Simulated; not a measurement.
# HfN: a Hf vacancy

What does a Hf vacancy do to the electrons of HfN (P6_3/mmc host)? The defect is relaxed in a supercell and its densities are compared with the perfect crystal's.

Method: DFT PBE, scalar-relativistic, plane waves, PAW.

## 1. The structure to begin with

The structure is hexagonal, space group P6_3/mmc (No. 194). The conventional cell has a = 3.134 Å, b = 3.134 Å, c = 5.417 Å, α = 90.00°, β = 90.00°, γ = 120.00°. Around Hf (site symmetry -6m2) lie 6 N at 2.26 Å. N (site symmetry -3m) has 6 Hf at 2.26 Å in its first shell of neighbours.

As a file:

```
Hf N
1.0
    -4.70086    2.71404    5.41677
     4.70086   -2.71404    5.41677
     4.70086    8.14213   -5.41677
Hf N
24 24
Cartesian
  -1.5670 0.9047 4.0626
  3.1339 -1.8094 4.0626
  -3.1339 3.6187 4.0626
  1.5670 0.9047 4.0626
  4.7009 0.9047 4.0626
  0.0000 3.6187 4.0626
  3.1339 3.6187 4.0626
  3.1339 3.6187 -1.3542
  1.5670 6.3328 4.0626
  1.5670 6.3328 -1.3542
  4.7009 6.3328 -1.3542
  4.7009 6.3328 4.0626
  -3.1339 1.8094 6.7710
  1.5670 -0.9047 6.7710
  0.0000 1.8094 1.3542
  0.0000 1.8094 6.7710
  3.1339 1.8094 6.7710
  3.1339 1.8094 1.3542
  1.5670 4.5234 6.7710
  1.5670 4.5234 1.3542
  4.7009 4.5234 1.3542
  0.0000 7.2375 1.3542
  3.1339 7.2374 1.3542
  7.8348 4.5234 1.3542
  0.0000 0.0000 0.0000
  0.0000 0.0000 5.4168
  3.1339 0.0000 5.4168
  -1.5670 2.7140 5.4168
  1.5670 2.7140 5.4168
  1.5670 2.7140 0.0000
  4.7009 2.7140 0.0000
  0.0000 5.4281 0.0000
  3.1339 5.4281 0.0000
  3.1339 5.4281 5.4168
  1.5670 8.1421 0.0000
  6.2678 5.4281 0.0000
  0.0000 0.0000 2.7084
  0.0000 0.0000 8.1252
  -1.5670 2.7140 2.7084
  3.1339 0.0000 2.7084
  1.5670 2.7140 8.1252
  1.5670 2.7140 2.7084
  4.7009 2.7140 2.7084
  0.0000 5.4281 2.7084
  3.1339 5.4281 2.7084
  3.1339 5.4281 -2.7084
  1.5670 8.1421 2.7084
  6.2678 5.4281 2.7084
```

The runs take a perfect supercell of 48 atoms; the defect goes to fractional position (0.542, 0.208, 0.000).

## 2. The perfect supercell

The input, input.yaml:

```yaml
crystal:
  lattice:
    - [-4.700862, 2.714044, 5.416768]
    - [4.700862, -2.714044, 5.416768]
    - [4.700862, 8.142132, -5.416767]
  atoms:
    - { symbol: Hf, position: [0.541667, 0.208333, 0.0] }
    - { symbol: Hf, position: [0.041667, 0.708333, 0.0] }
    - { symbol: Hf, position: [0.875, 0.041666, 0.166667] }
    - { symbol: Hf, position: [0.375, 0.541666, 0.166667] }
    - { symbol: Hf, position: [0.208334, 0.875, 0.333333] }
    - { symbol: Hf, position: [0.708334, 0.375, 0.333333] }
    - { symbol: Hf, position: [0.541667, 0.708333, 0.5] }
    - { symbol: Hf, position: [0.041667, 0.208333, 0.5] }
    - { symbol: Hf, position: [0.875, 0.541666, 0.666667] }
    - { symbol: Hf, position: [0.375, 0.041666, 0.666667] }
    - { symbol: Hf, position: [0.208334, 0.375, 0.833333] }
    - { symbol: Hf, position: [0.708334, 0.875, 0.833333] }
    - { symbol: Hf, position: [0.958333, 0.291667, 0.0] }
    - { symbol: Hf, position: [0.458333, 0.791667, 0.0] }
    - { symbol: Hf, position: [0.291666, 0.125, 0.166667] }
    - { symbol: Hf, position: [0.791666, 0.625, 0.166667] }
    - { symbol: Hf, position: [0.625, 0.958334, 0.333333] }
    - { symbol: Hf, position: [0.125, 0.458334, 0.333333] }
    - { symbol: Hf, position: [0.958333, 0.791667, 0.5] }
    - { symbol: Hf, position: [0.458333, 0.291667, 0.5] }
    - { symbol: Hf, position: [0.291666, 0.625, 0.666667] }
    - { symbol: Hf, position: [0.791666, 0.125, 0.666667] }
    - { symbol: Hf, position: [0.625, 0.458334, 0.833333] }
    - { symbol: Hf, position: [0.125, 0.958334, 0.833333] }
    - { symbol: "N", position: [0.0, 0.0, 0.0] }
    - { symbol: "N", position: [0.5, 0.5, 0.0] }
    - { symbol: "N", position: [0.333333, 0.833333, 0.166667] }
    - { symbol: "N", position: [0.833333, 0.333333, 0.166667] }
    - { symbol: "N", position: [0.666667, 0.666667, 0.333333] }
    - { symbol: "N", position: [0.166667, 0.166667, 0.333333] }
    - { symbol: "N", position: [0.0, 0.5, 0.5] }
    - { symbol: "N", position: [0.5, 0.0, 0.5] }
    - { symbol: "N", position: [0.333333, 0.333333, 0.666667] }
    - { symbol: "N", position: [0.833333, 0.833333, 0.666667] }
    - { symbol: "N", position: [0.666667, 0.166667, 0.833333] }
    - { symbol: "N", position: [0.166667, 0.666667, 0.833333] }
    - { symbol: "N", position: [0.25, 0.25, 0.0] }
    - { symbol: "N", position: [0.75, 0.75, 0.0] }
    - { symbol: "N", position: [0.583333, 0.083333, 0.166667] }
    - { symbol: "N", position: [0.083333, 0.583333, 0.166667] }
    - { symbol: "N", position: [0.916667, 0.916667, 0.333333] }
    - { symbol: "N", position: [0.416667, 0.416667, 0.333333] }
    - { symbol: "N", position: [0.25, 0.75, 0.5] }
    - { symbol: "N", position: [0.75, 0.25, 0.5] }
    - { symbol: "N", position: [0.583333, 0.583333, 0.666667] }
    - { symbol: "N", position: [0.083333, 0.083333, 0.666667] }
    - { symbol: "N", position: [0.916667, 0.416667, 0.833333] }
    - { symbol: "N", position: [0.416667, 0.916667, 0.833333] }
basis:
  ecutwfc: 420
  fft_grid_basis: typed
kpoints:
  mp_grid: { grid: [2, 2, 2] }
hamiltonian:
  xc: pbe
  pseudopotentials: { kind: paw }
scf:
  occupations: { method: gaussian, width: 0.05 }
output:
  forces: true
  stress: false
  eigenvalues: true
  bader: false
  write_density: true
  volumetric_format: npy
```

Launch:

```
> dft run input.yaml --threads 8 --pin off --max-ram 16384MiB --backend cpu --events-out ev --progress --plain --runs-dir out
```

What it wrote, shortened:

```text
Warning: the atoms were moved onto the symmetric positions of the space group found under crystal.symmetry.tolerance 1.0e-5 (fractional; no operation is sought that the atoms, as they stand in a round, miss by more than twice it, and no atom is moved by as much as it), and the run uses [...]
Warning: RAYON_NUM_THREADS=8 ignored (pool sized by the plan → 8); use --threads N
[...]
Pseudopotentials: kind: paw
Pseudopotential: Hf, paw, valence charge 26, recommended cutoff 420 eV (normal), Hf.paw
Pseudopotential: N, paw, valence charge 5, recommended cutoff 420 eV (normal), N.paw
Functional definition: PBE
[...]
Crystal: 48 atoms, lattice volume = 552.872 Å³
Basis set: ecut = 420 eV, 10751 PW (Γ), exchange–correlation on 108×108×150 points (8 copies of the dense FFT grid, shifted against one another)
[...]
SCF iter   8: F=-386606.779400 eV  HF=-386606.779400 eV  |F-HF|=2.33e-10  |Δ(HF+E_count)|=   4.30e-8  Δρ=8.73e-7  dr2=3.51e-9  ethr=7.62e-12  ⟨swp⟩=4.8  Hψ=7606  notcnv=0
[...]
SCF converged after 8 iterations
Free energy (F): -386606.779400 eV
[...]
E sigma→0 (E₀):  -386606.768975 eV
Entropy (-TS):   -0.020851 eV (-0.434 meV/atom)
Fermi energy:    23.232486 eV
[...]
--- Forces (eV/Å), atoms counted from 1 ---
  atom   1  Hf     0.01419274    -0.00819418    -0.00000000
  atom   2  Hf     0.01419274    -0.00819418    -0.00000000
  atom   3  Hf     0.01419274    -0.00819418    -0.00000000
  atom   4  Hf     0.01419274    -0.00819418     0.00000000
  atom   5  Hf     0.01419274    -0.00819418     0.00000000
  atom   6  Hf     0.01419274    -0.00819418     0.00000000
  atom   7  Hf     0.01419274    -0.00819418    -0.00000000
  atom   8  Hf     0.01419274    -0.00819418    -0.00000000
[...]
--- Band table (eV; the first three rows and the last of 5) ---
[...]
```

Wall time 18 s (8 threads of Arm Neoverse V1, shared host); peak memory 5.2 GiB.

[end of part 1 of 4]
